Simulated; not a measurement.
# C: lattice vibrations and screening, part 3 of 4

The task, for C: relax the cell, relax to small forces and stress, get the zone-centre modes and read the electric field gradients at the nuclei.

DFT PBE+D3(BJ), scalar-relativistic, plane waves, PAW. The steps go on from the part before.

### 5 Tight relaxation for the response runs

The response runs start from a cell at rest, found with their own mesh and filling of the bands.

File input.yaml:

```yaml
crystal:
  lattice:
    - [1.2324308153, 0.711544263, 6.9327422814]
    - [-1.2324308153, 0.711544263, 6.9327422814]
    - [0.0, -1.4230885259, 6.9327422814]
  atoms:
    - { symbol: C, position: [0.9188290042, 0.9188290042, 0.9188290042] }
    - { symbol: C, position: [0.2521423956, 0.2521423956, 0.2521423956] }
    - { symbol: C, position: [0.7478576044, 0.7478576044, 0.7478576044] }
    - { symbol: C, position: [0.0811709958, 0.0811709958, 0.0811709958] }
basis:
  ecutwfc: 420
kpoints:
  mp_grid: { grid: [18, 18, 18] }
hamiltonian:
  xc: pbe
  dispersion: d3bj
scf:
  occupations: { method: gaussian, width: 0.01 }
output:
  forces: true
  stress: true
  eigenvalues: true
relax:
  adjacent_minimum: "off"
  f_tol: 0.001
  max_steps: 60
  cell: { stress_tol: 0.01 }
```

Launch:

```console
> dft run input.yaml --threads 1 --pin off --max-ram 2560MiB --backend cpu --events-out ev --progress --plain --runs-dir out
```

What it wrote:

```text
Warning: RAYON_NUM_THREADS=1 ignored (pool sized by the plan → 1); use --threads N
basis.fft_grid_basis auto: the FFT boxes are laid along the combinations [[1, 0, -1], [0, 1, -1], [0, 0, 1]] of the cell's own vectors, 2.465, 2.465 and 7.077 Å long. The dense box has 18×18×48 points. Along the cell's own vectors, as sized, it would have 48×48×48, 7.11 times as many. Of the 12 symmetry operations that the crystal satisfies within crystal.symmetry.tolerance (time reversal apart; of a slab, those that keep its plane) the dense box along the cell's own vectors carries 12, and the one as laid loses 8 of those. basis.fft_grid_basis: typed keeps the cell's own vectors: state it where this run's energies or levels are differenced outside the engine with another run's, or held beside a run that keeps those vectors.
Engine: dft, aarch64-unknown-linux-gnu
Pseudopotentials: kind: paw
Pseudopotential: C, paw, valence charge 4, recommended cutoff 420 eV (normal), C.paw
Functional definition: PBE
  parameter kappa = 0.804
  parameter beta = 0.06672455060314922
  exchange = pbe_x(kappa = kappa, mu = beta*pi^2/3)
  correlation = pbe_c(beta = beta)
Crystal: 4 atoms, lattice volume = 36.477 Å³
Basis set: ecut = 420 eV, 695 PW (Γ), FFT grids on a1−a3, a2−a3, a3, exchange–correlation on 36×36×96 points (8 copies of the dense FFT grid, shifted against one another)
Bands: 12, of which v1, the nominal top of the filled ones, is band 8 counted from 1 (7 counted from 0)
Symmetry: 12 space group operations
Space group: R-3m (ITA 166), of the structure as read, at distance tolerance 3.3e-5 Å
k-points: 580 of 5832
Non-local potential: C, projectors of the file, l = 0: 2, l = 1: 2, l = 2: 1
PAW form: soft (Blöchl's): semilocal exchange-correlation on the pseudo side does not see the compensation charge
PAW one-centre angular grid: C, 110 points (default); XC on 64 Gauss nodes
Initial density: superposition of atomic densities (neutral atoms: chi_scale 0, normalization atom), corrected by the library's trained network
Initial wavefunctions: pseudopotential atomic-orbital guess
Functional: x = pbe(κ = 0.804, μ = 0.2195149727645171), c = pbe(β = 0.06672455060314922)
SCF iter   1: F=—  HF=-1004.323453 eV  |F-HF|=—  |Δ(HF+E_count)|=         —  Δρ=2.83e-3  dr2=3.47e-3  ethr=1.77e-3  ⟨swp⟩=6.0  Hψ=40698  notcnv=0
preconditioner: auto → none  [insulator: Δε(μ)=0.244 eV  Ē_g=15.692 eV  σ=0.010 eV  W_gap=1.00  n_scr=4 (ndim 8)  ℏωp=24.6 eV  f_vac=0.027  D(μ)=0.00/eV (n_scr^D=0)  ε∞_Penn≈3.5]
SCF iter   2: F=—  HF=-1004.323086 eV  |F-HF|=—  |Δ(HF+E_count)|=   3.66e-4  Δρ=1.12e-3  dr2=3.59e-4  ethr=2.17e-5  ⟨swp⟩=2.9  Hψ=18117  notcnv=0
SCF iter   3: F=—  HF=-1004.323258 eV  |F-HF|=—  |Δ(HF+E_count)|=   1.72e-4  Δρ=4.62e-4  dr2=1.46e-4  ethr=2.24e-6  ⟨swp⟩=2.1  Hψ=13198  notcnv=0
SCF iter   4: F=—  HF=-1004.323247 eV  |F-HF|=—  |Δ(HF+E_count)|=   1.13e-5  Δρ=2.30e-4  dr2=4.22e-6  ethr=9.13e-7  ⟨swp⟩=2.0  Hψ=10050  notcnv=0
SCF iter   5: F=—  HF=-1004.323229 eV  |F-HF|=—  |Δ(HF+E_count)|=   1.75e-5  Δρ=4.33e-5  dr2=5.10e-7  ethr=2.63e-8  ⟨swp⟩=2.0  Hψ=12553  notcnv=0
SCF iter   6: F=-1004.323229 eV  HF=-1004.323229 eV  |F-HF|=2.44e-8  |Δ(HF+E_count)|=   6.64e-8  Δρ=8.53e-6  dr2=1.48e-8  ethr=6.25e-10  ⟨swp⟩=6.0  Hψ=34973  notcnv=0
SCF 1 converged in 6 iterations: F = -1004.323229 eV  dr2 = 1.48e-8
relax step   1: F+E_penalty+E_count = -1004.32322928 eV  Δ(F+E_penalty+E_count) = +0.000e0 eV  max|allowed force component| = 1.587e-4 eV/Å  Δτ_max = 0.0000 Å  P = -0.014 GPa  Ω = 36.477 Å³  (6 SCF iters, dr2 threshold 1.00e-7 eV, accepted)
Crystal: 4 atoms, lattice volume = 36.459 Å³
Initial density: handed on by an earlier stage of this run
Initial wavefunctions: those handed on with the density
iter 1 solved again at ethr=3.53e-8 eV; its pass at ethr=3.10e-3 eV (dr2=5.65e-6 eV) is discarded
SCF iter   1: F=—  HF=-1004.323333 eV  |F-HF|=—  |Δ(HF+E_count)|=         —  Δρ=1.15e-4  dr2=4.91e-6  ethr=3.53e-8  ⟨swp⟩=2.0  Hψ=55806  notcnv=0
preconditioner: auto → none  [insulator: Δε(μ)=0.248 eV  Ē_g=15.671 eV  σ=0.010 eV  W_gap=1.00  n_scr=4 (ndim 8)  ℏωp=24.6 eV  f_vac=0.029  D(μ)=0.00/eV (n_scr^D=0)  ε∞_Penn≈3.5]
SCF iter   2: F=—  HF=-1004.323298 eV  |F-HF|=—  |Δ(HF+E_count)|=   3.51e-5  Δρ=3.81e-5  dr2=8.52e-7  ethr=3.07e-8  ⟨swp⟩=2.6  Hψ=11295  notcnv=0
SCF iter   3: F=—  HF=-1004.323298 eV  |F-HF|=—  |Δ(HF+E_count)|=   2.04e-7  Δρ=2.28e-5  dr2=1.77e-7  ethr=5.32e-9  ⟨swp⟩=2.1  Hψ=9609  notcnv=0
SCF iter   4: F=—  HF=-1004.323298 eV  |F-HF|=—  |Δ(HF+E_count)|=   2.54e-8  Δρ=6.58e-6  dr2=5.01e-9  ethr=1.10e-9  ⟨swp⟩=2.2  Hψ=9545  notcnv=0
SCF iter   5: F=-1004.323298 eV  HF=-1004.323298 eV  |F-HF|=1.14e-10  |Δ(HF+E_count)|=   3.71e-9  Δρ=1.03e-6  dr2=2.85e-10  ethr=8.49e-12  ⟨swp⟩=5.0  Hψ=25533  notcnv=0
SCF 2 converged in 5 iterations: F = -1004.323298 eV  dr2 = 2.85e-10
relax step   2: F+E_penalty+E_count = -1004.32329827 eV  Δ(F+E_penalty+E_count) = -6.899e-5 eV  max|allowed force component| = 1.929e-4 eV/Å  Δτ_max = 0.0003 Å  P = -0.003 GPa  Ω = 36.459 Å³  energy of the carried Pulay correction = +6.760e-5 eV  (5 SCF iters, dr2 threshold 1.36e-9 eV, accepted)
Crystal: 4 atoms, lattice volume = 36.451 Å³
iter 1 solved again at ethr=4.75e-7 eV; its pass at ethr=3.10e-3 eV (dr2=7.60e-5 eV) is discarded
SCF iter   1: F=—  HF=-1004.323386 eV  |F-HF|=—  |Δ(HF+E_count)|=         —  Δρ=5.07e-4  dr2=7.87e-5  ethr=4.75e-7  ⟨swp⟩=1.0  Hψ=51667  notcnv=0
preconditioner: auto → none  [insulator: Δε(μ)=0.246 eV  Ē_g=15.672 eV  σ=0.010 eV  W_gap=1.00  n_scr=4 (ndim 8)  ℏωp=24.6 eV  f_vac=0.030  D(μ)=0.00/eV (n_scr^D=0)  ε∞_Penn≈3.5]
SCF iter   2: F=—  HF=-1004.323333 eV  |F-HF|=—  |Δ(HF+E_count)|=   5.28e-5  Δρ=1.74e-4  dr2=2.18e-5  ethr=4.75e-7  ⟨swp⟩=2.1  Hψ=10526  notcnv=0
SCF iter   3: F=—  HF=-1004.323328 eV  |F-HF|=—  |Δ(HF+E_count)|=   5.28e-6  Δρ=1.25e-4  dr2=2.22e-6  ethr=1.37e-7  ⟨swp⟩=2.2  Hψ=9576  notcnv=0
SCF iter   4: F=—  HF=-1004.323328 eV  |F-HF|=—  |Δ(HF+E_count)|=   6.58e-8  Δρ=2.36e-5  dr2=5.91e-8  ethr=1.39e-8  ⟨swp⟩=2.0  Hψ=11053  notcnv=0
SCF iter   5: F=—  HF=-1004.323327 eV  |F-HF|=—  |Δ(HF+E_count)|=   1.18e-7  Δρ=2.99e-6  dr2=1.53e-9  ethr=3.70e-10  ⟨swp⟩=2.4  Hψ=11371  notcnv=0
SCF iter   6: F=—  HF=-1004.323327 eV  |F-HF|=—  |Δ(HF+E_count)|=  7.09e-11  Δρ=8.98e-7  dr2=2.46e-10  ethr=9.58e-12  ⟨swp⟩=2.0  Hψ=11285  notcnv=0
SCF iter   7: F=—  HF=-1004.323327 eV  |F-HF|=—  |Δ(HF+E_count)|=  5.43e-11  Δρ=8.75e-8  dr2=2.12e-12  ethr=1.53e-12  ⟨swp⟩=2.7  Hψ=12093  notcnv=0
SCF iter   8: F=-1004.323327 eV  HF=-1004.323327 eV  |F-HF|=0.00e0  |Δ(HF+E_count)|=  6.82e-13  Δρ=1.66e-8  dr2=5.27e-14  ethr=1.00e-12  ⟨swp⟩=5.0  Hψ=26769  notcnv=0
SCF 3 converged in 8 iterations: F = -1004.323327 eV  dr2 = 5.27e-14
relax step   3: F+E_penalty+E_count = -1004.32332750 eV  Δ(F+E_penalty+E_count) = -2.923e-5 eV  max|allowed force component| = 8.385e-4 eV/Å  Δτ_max = 0.0014 Å  P = +0.004 GPa  Ω = 36.451 Å³  energy of the carried Pulay correction = +9.854e-5 eV  (8 SCF iters, rejected (line search))
Crystal: 4 atoms, lattice volume = 36.457 Å³
iter 1 solved again at ethr=3.34e-7 eV; its pass at ethr=3.10e-3 eV (dr2=5.35e-5 eV) is discarded
SCF iter   1: F=—  HF=-1004.323357 eV  |F-HF|=—  |Δ(HF+E_count)|=         —  Δρ=4.27e-4  dr2=5.54e-5  ethr=3.34e-7  ⟨swp⟩=1.0  Hψ=51698  notcnv=0
SCF iter   2: F=—  HF=-1004.323311 eV  |F-HF|=—  |Δ(HF+E_count)|=   4.60e-5  Δρ=1.46e-4  dr2=1.50e-5  ethr=3.34e-7  ⟨swp⟩=2.0  Hψ=10312  notcnv=0
SCF iter   3: F=—  HF=-1004.323307 eV  |F-HF|=—  |Δ(HF+E_count)|=   3.50e-6  Δρ=1.04e-4  dr2=1.54e-6  ethr=9.39e-8  ⟨swp⟩=2.2  Hψ=9460  notcnv=0
SCF iter   4: F=—  HF=-1004.323307 eV  |F-HF|=—  |Δ(HF+E_count)|=   2.38e-7  Δρ=2.07e-5  dr2=4.57e-8  ethr=9.64e-9  ⟨swp⟩=2.0  Hψ=10899  notcnv=0
SCF iter   5: F=—  HF=-1004.323307 eV  |F-HF|=—  |Δ(HF+E_count)|=   7.91e-9  Δρ=2.36e-6  dr2=1.13e-9  ethr=2.85e-10  ⟨swp⟩=2.4  Hψ=11305  notcnv=0
SCF iter   6: F=—  HF=-1004.323307 eV  |F-HF|=—  |Δ(HF+E_count)|=  9.37e-11  Δρ=5.19e-7  dr2=8.06e-11  ethr=7.09e-12  ⟨swp⟩=2.1  Hψ=11179  notcnv=0
SCF iter   7: F=—  HF=-1004.323307 eV  |F-HF|=—  |Δ(HF+E_count)|=  1.30e-11  Δρ=8.43e-8  dr2=1.86e-12  ethr=1.00e-12  ⟨swp⟩=2.2  Hψ=10333  notcnv=0
SCF iter   8: F=-1004.323307 eV  HF=-1004.323307 eV  |F-HF|=2.27e-13  |Δ(HF+E_count)|=  6.82e-13  Δρ=1.15e-8  dr2=2.98e-14  ethr=1.00e-12  ⟨swp⟩=5.0  Hψ=26609  notcnv=0
SCF 4 converged in 8 iterations: F = -1004.323307 eV  dr2 = 2.98e-14
relax step   4: F+E_penalty+E_count = -1004.32330712 eV  Δ(F+E_penalty+E_count) = -8.849e-6 eV  max|allowed force component| = 2.594e-5 eV/Å  Δτ_max = 0.0002 Å  P = -0.000 GPa  Ω = 36.457 Å³  energy of the carried Pulay correction = +7.637e-5 eV  (8 SCF iters, accepted)
Initial wavefunctions: pseudopotential atomic-orbital guess (no wavefunctions were taken with the density)
iter 1 solved again at ethr=1.38e-7 eV; its pass at ethr=3.10e-3 eV (dr2=2.20e-5 eV) is discarded
SCF iter   1: F=—  HF=-1004.323261 eV  |F-HF|=—  |Δ(HF+E_count)|=         —  Δρ=4.44e-6  dr2=2.19e-9  ethr=1.38e-7  ⟨swp⟩=3.9  Hψ=61289  notcnv=0
eigensolver tolerance schedule: the retry pair's looser diagonalisation over-reported the residual by 10081.36 of it (diagonalisation noise at 0.81 of the residual, at the tolerance the schedule requests for it); recorded, not acted on — ethr = c·dr2/N_el stays at c = 1.0e-1
preconditioner: auto → none  [insulator: Δε(μ)=0.248 eV  Ē_g=15.671 eV  σ=0.010 eV  W_gap=1.00  n_scr=4 (ndim 8)  ℏωp=24.6 eV  f_vac=0.030  D(μ)=0.00/eV (n_scr^D=0)  ε∞_Penn≈3.5]
SCF iter   2: F=—  HF=-1004.323227 eV  |F-HF|=—  |Δ(HF+E_count)|=   3.43e-5  Δρ=2.62e-6  dr2=1.60e-9  ethr=1.37e-11  ⟨swp⟩=3.9  Hψ=17401  notcnv=0
SCF iter   3: F=—  HF=-1004.323227 eV  |F-HF|=—  |Δ(HF+E_count)|=   2.13e-9  Δρ=1.89e-6  dr2=2.74e-10  ethr=1.00e-11  ⟨swp⟩=2.5  Hψ=9158  notcnv=0
SCF iter   4: F=—  HF=-1004.323227 eV  |F-HF|=—  |Δ(HF+E_count)|=   2.39e-9  Δρ=5.71e-7  dr2=4.80e-11  ethr=1.71e-12  ⟨swp⟩=2.2  Hψ=11485  notcnv=0
SCF iter   5: F=-1004.323227 eV  HF=-1004.323227 eV  |F-HF|=4.21e-12  |Δ(HF+E_count)|=  2.22e-10  Δρ=9.40e-8  dr2=9.19e-13  ethr=1.00e-12  ⟨swp⟩=4.8  Hψ=32518  notcnv=0
SCF 5 converged in 5 iterations: F = -1004.323227 eV  dr2 = 9.19e-13
relax step   5: F+E_penalty+E_count = -1004.32322668 eV  Δ(F+E_penalty+E_count) = +8.044e-5 eV  max|allowed force component| = 1.536e-5 eV/Å  Δτ_max = 0.0000 Å  P = -0.004 GPa  Ω = 36.457 Å³  stress off target by 6.38e-3 GPa  SCF on the basis re-selected at this cell (its energy is not comparable with the rows above)  (5 SCF iters)
basis re-selected at this cell: Δ(F+E_penalty+E_count) = +8.044e-5 eV, ΔP = -0.003 GPa vs the last step (what re-selecting the basis moved, of the pressure what is left beyond the Pulay correction that the steps carried, after the strain that the cell walked since its last selection, with what the two solves' SCF thresholds leave and, on support functions, any second-order correction that the steps lacked; it is no measure of the basis error at this ecutwfc). This SCF's stress stands 6.38e-3 GPa from its target on what of the cell is left free (relax.cell.stress_tol is 1.00e-2 GPa) and its largest allowed force component is 1.54e-5 eV/Å (relax.f_tol is 1.00e-3 eV/Å): within both
SCF converged after 5 iterations
Free energy (F): -1004.323227 eV
Harris-Foulkes:  -1004.323227 eV  (|F-HF|=4.21e-12)
Internal energy: -1004.323227 eV  (E = F + TS)
E sigma→0 (E₀):  -1004.323227 eV
Fermi energy:    6.637378 eV
--- Per-component energies (eV) ---
  E_band       = -39.872799
  E_kinetic    = 363.781092
  E_local      = -648.213485  (includes V_loc(G=0)·N_el)
  E_nonlocal   = 109.226189
  E_hartree    = 200.178076
  E_xc         = -192.058655
  E_vxc        = -237.797488  (∫ρ·V_xc dr)
  E_paw        = -397.385220  (= ΣΔE_a)
  E_vpaw       = -27.225292  (= ΣTr[D̂ρ^β])
  E_aug_tail   = 0.000031  (compensation charges beyond the density's cutoff)
  E_ewald      = -439.249105
  E_disp       = -0.602149  (pairwise vdW)
  E_smearing   = -0.000000  (= −TS)
  E_closure    = 0.000000  (closes the sum)
  Σ components = -1004.323227   (vs F -1004.323227, Δ=0.00e0)
--- Forces (eV/Å), atoms counted from 1 ---
  atom   1  C      0.00000000    -0.00000000    -0.00000849
  atom   2  C      0.00000000     0.00000000     0.00001536
  atom   3  C     -0.00000000    -0.00000000    -0.00001536
  atom   4  C      0.00000000     0.00000000     0.00000849
  max |Σ_I F_I| component: 1.85e-17 eV/Å
--- Stress (GPa, compression-positive) ---
       -0.002225      -0.000000      -0.000000
       -0.000000      -0.002225      -0.000000
       -0.000000      -0.000000      -0.006377
  P = ⅓ Tr σ = -0.0036 GPa (-0.036 kbar)
--- Band table (eV; the first three rows and the last of 580) ---
  k-point 0: bands = ["-12.9900", "-12.7515", "-1.7610", "-0.0788", "3.6210", "3.6210", "3.6224", "3.6224", "10.6779", "14.9964", "14.9964", "15.0049"]
  k-point 1: bands = ["-12.9163", "-12.6793", "-1.6705", "0.0041", "3.3193", "3.3278", "3.4622", "3.4677", "10.7717", "15.0369", "15.0402", "15.3101"]
  k-point 2: bands = ["-12.6957", "-12.4631", "-1.3999", "0.2516", "2.4953", "2.5139", "3.0436", "3.0532", "11.0534", "15.0672", "15.0878", "16.1961"]
  k-point 579: bands = ["-12.8980", "-12.8498", "-1.1035", "-0.8870", "3.6135", "3.6135", "3.6309", "3.6309", "12.8520", "13.3233", "14.9733", "14.9733"]
--- Relaxed structure (4 steps of the walk, 3 accepted, 1 SCFs on fresh bases) ---
  F+E_penalty+E_count = -1004.32322668 eV   max|allowed force component| = 1.536e-5 eV/Å   (the final SCF, on the basis selected at the relaxed cell)
  cell:  # Å, volume = 36.4568 Å³
    - [1.2324213706779028, 0.7115388101325913, 6.9289814468910995]
    - [-1.2324213706779028, 0.7115388101325913, 6.9289814468910995]
    - [-1.2908093200297637e-34, -1.4230776202152107, 6.928981446896231]
  atoms:
    - { symbol: C, position: [0.9188274344560899, 0.9188274344560899, 0.9188274344560899] }
    - { symbol: C, position: [0.2521410370983466, 0.2521410370983466, 0.25214103709834673] }
    - { symbol: C, position: [0.7478589629016532, 0.7478589629016532, 0.7478589629016532] }
    - { symbol: C, position: [0.08117256554390986, 0.08117256554390986, 0.08117256554390986] }
```

Wall time 2.7 min (1 thread of Arm Neoverse N1, shared host); peak memory 0.52 GiB.

Relaxation path:

```
step  E - E(step 1) (eV/cell)  largest force component (eV/Å)  pressure (GPa)  volume (Å³)
   1                   0.0000                          0.0002           -0.01        36.48
   2                  -0.0001                          0.0002            0.00        36.46
   3                  -0.0001                          0.0008            0.00        36.45
   4                  -0.0001                          0.0000            0.00        36.46
   5                   0.0000                          0.0000            0.00        36.46
```

Step 1 is the start. Step 5 repeats the geometry before it on a plane-wave basis chosen anew for that cell, so its energy need not be comparable with the rows above. Step 3 was tried and not accepted.

Lengths and angles in the start's conventional setting:

|  | before | after | change |
| --- | --- | --- | --- |
| a (Å) | 2.465 | 2.465 | 0.0 % |
| b (Å) | 2.465 | 2.465 | 0.0 % |
| c (Å) | 20.798 | 20.787 | -0.1 % |
| volume (Å³/atom) | 9.12 | 9.11 | -0.1 % |
| shortest distance (Å) | 1.423 | 1.423 | 0.0 % |
| space group (0.01 Å) | R-3m | R-3m | same |

The run keeps the 12 symmetry operations of the start, so it could not have lowered the symmetry.

[end of part 3 of 4]
